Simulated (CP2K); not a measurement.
# revPBE-D3(BJ)/TZV2P-MOLOPT-PBE-GTH (core potential) run of CH2Br2 (dibromomethane)

Aim: the energy of CH2Br2 (dibromomethane). 

Program for the calculation: CP2K 2026.2.

**Experimental background.**

From NIST CCCBDB, for the gas: dipole moment 1.43 D.

How close the calculation comes is told below.

### Step 1. Starting point

CH2Br2 has 5 atoms, charge 0, and is taken as a singlet. SMILES: `BrCBr`. The coordinates come from a PBE0-D4/def2-TZVP relaxation.

Bond lengths: Br1–C2 1.922 Å, C2–Br3 1.922 Å, C2–H4 1.084 Å, C2–H5 1.084 Å. Angles: Br1–C2–Br3 113.8°, Br1–C2–H4 107.8°, Br1–C2–H5 107.8°, Br3–C2–H4 107.8°, Br3–C2–H5 107.8°, H4–C2–H5 112.1°.

### Step 2. The energy at revPBE-D3(BJ)/TZV2P-MOLOPT-PBE-GTH (core potential)

molecule.xyz reads:

```xyz
5

Br    -0.582370    -0.873340     1.500320
C     -0.105050     0.124070    -0.071970
Br     1.613500    -0.344140    -0.794330
H     -0.075830     1.173320     0.198040
H     -0.850250    -0.079900    -0.832070
```

mol.inp reads:

```
&GLOBAL
    PROJECT_NAME mol
    RUN_TYPE ENERGY
    PRINT_LEVEL MEDIUM
&END GLOBAL

&FORCE_EVAL
    METHOD Quickstep
    &DFT
        BASIS_SET_FILE_NAME BASIS_MOLOPT_UZH
        POTENTIAL_FILE_NAME POTENTIAL_UZH
        CHARGE 0
        MULTIPLICITY 1
        &QS
            METHOD GPW
            EPS_DEFAULT 1.0E-10
        &END QS
        &MGRID
            CUTOFF 400
            REL_CUTOFF 50
            NGRIDS 4
        &END MGRID
        &POISSON
            PERIODIC NONE
            POISSON_SOLVER WAVELET
        &END POISSON
        &SCF
            SCF_GUESS ATOMIC
            EPS_SCF 1.0E-06
            MAX_SCF 80
            ADDED_MOS 3
            &DIAGONALIZATION
                ALGORITHM STANDARD
            &END DIAGONALIZATION
            &MIXING
                METHOD BROYDEN_MIXING
                ALPHA 0.2
                NBUFFER 8
            &END MIXING
        &END SCF
        &XC
            &XC_FUNCTIONAL
                &PBE
                    PARAMETRIZATION REVPBE
                &END PBE
            &END XC_FUNCTIONAL
            &VDW_POTENTIAL
                POTENTIAL_TYPE PAIR_POTENTIAL
                &PAIR_POTENTIAL
                    TYPE DFTD3(BJ)
                    PARAMETER_FILE_NAME dftd3.dat
                    REFERENCE_FUNCTIONAL revPBE
                    R_CUTOFF 15
                &END PAIR_POTENTIAL
            &END VDW_POTENTIAL
        &END XC
        &PRINT
            &MOMENTS
                PERIODIC F
                REFERENCE COM
                MAX_MOMENT 1
            &END MOMENTS
            &MO ON
                ENERGIES T
                OCCUPATION_NUMBERS T
                NDIGITS 6
                &EACH
                    QS_SCF 0
                &END EACH
                ADD_LAST NUMERIC
            &END MO
            &HIRSHFELD OFF
            &END HIRSHFELD
        &END PRINT
    &END DFT
    # structure
    &SUBSYS
        &CELL
            ABC [angstrom] 12.5 12.5 12.5
            PERIODIC NONE
        &END CELL
        &TOPOLOGY
            COORD_FILE_NAME molecule.xyz
            COORD_FILE_FORMAT XYZ
            &CENTER_COORDINATES
            &END CENTER_COORDINATES
        &END TOPOLOGY
        &KIND Br
            BASIS_SET TZV2P-MOLOPT-PBE-GTH-q7
            POTENTIAL GTH-PBE-q7
        &END KIND
        &KIND C
            BASIS_SET TZV2P-MOLOPT-PBE-GTH-q4
            POTENTIAL GTH-PBE-q4
        &END KIND
        &KIND H
            BASIS_SET TZV2P-MOLOPT-PBE-GTH-q1
            POTENTIAL GTH-PBE-q1
        &END KIND
    &END SUBSYS
&END FORCE_EVAL
```

Command:

```console
$ OMP_NUM_THREADS=1 cp2k.psmp -i mol.inp > mol.out 2>&1
```

The log of the run:

```text
CP2K| version string:                                       CP2K version 2026.2
[...]
 GLOBAL| Method name                                                        CP2K
[...]
 GLOBAL| Run type                                                         ENERGY
[...]
 DFT| Spin restricted Kohn-Sham (RKS) calculation                            RKS
 DFT| Multiplicity                                                             1
[...]
 DFT| Charge                                                                   0
[...]
 FUNCTIONAL| PBE:
[...]
 QS| Method:                                                                 GPW
[...]
 QS| Density cutoff [a.u.]:                                                200.0
[...]
 QS| Relative density cutoff [a.u.]:                                        25.0
[...]
                             - Atoms:                                          5
[...]
                             - Spherical basis functions:                    115
[...]
 Number of electrons:                                                         20
[...]
     1 NoMix/Diag. 0.20E+00    3.6     0.79058952       -33.6816782589 -3.37E+01
[...]
    26 Broy./Diag. 0.20E+00    3.7     0.00000066       -33.7610131107 -2.92E-07
  *** SCF run converged in    26 steps ***
[...]
  Overlap energy of the core charge distribution:               0.00000078737229
  Self energy of the core charge distribution:                -71.38630035946800
  Core Hamiltonian energy:                                     17.52202431113733
  Hartree energy:                                              27.81221031115800
  Exchange-correlation energy:                                 -7.69859518666842
  Dispersion energy:                                           -0.01035297420464
  Total energy:                                               -33.76101311067344
[...]
                     Mulliken Population Analysis
 #  Atom  Element  Kind  Atomic population                           Net charge
       1     Br       1          7.141772                             -0.141772
       2     C        2          3.859428                              0.140572
       3     Br       1          7.141755                             -0.141755
       4     H        3          0.928479                              0.071521
       5     H        3          0.928566                              0.071434
 # Total charge                             20.000000                 -0.000000
[...]
  Dipole moment [Debye]
    X= -0.8088533E+00 Y=  0.9552992E+00 Z= -0.5541547E+00  Total=      1.3689148
 ENERGY| Total FORCE_EVAL ( QS ) energy [hartree]            -33.761013110673439
[...]
```

Wall time 99 s (1 thread of Arm Neoverse V2, shared host); peak memory 2.7 GiB.

### Step 3. Results

Level: revPBE-D3(BJ)/TZV2P-MOLOPT-PBE-GTH (core potential).

| quantity | value |
| --- | --- |
| total energy | -33.76101 Eh |
| dipole moment | 1.37 D |
| HOMO energy | -6.83 eV |
| LUMO energy | -1.92 eV |
| HOMO–LUMO gap | 4.91 eV |
| dispersion energy | -27.18 kJ/mol |

What this shows: Experiment gives 1.43 D for the dipole moment (NIST CCCBDB), so the computed value is 0.06 D (4 %) too low.
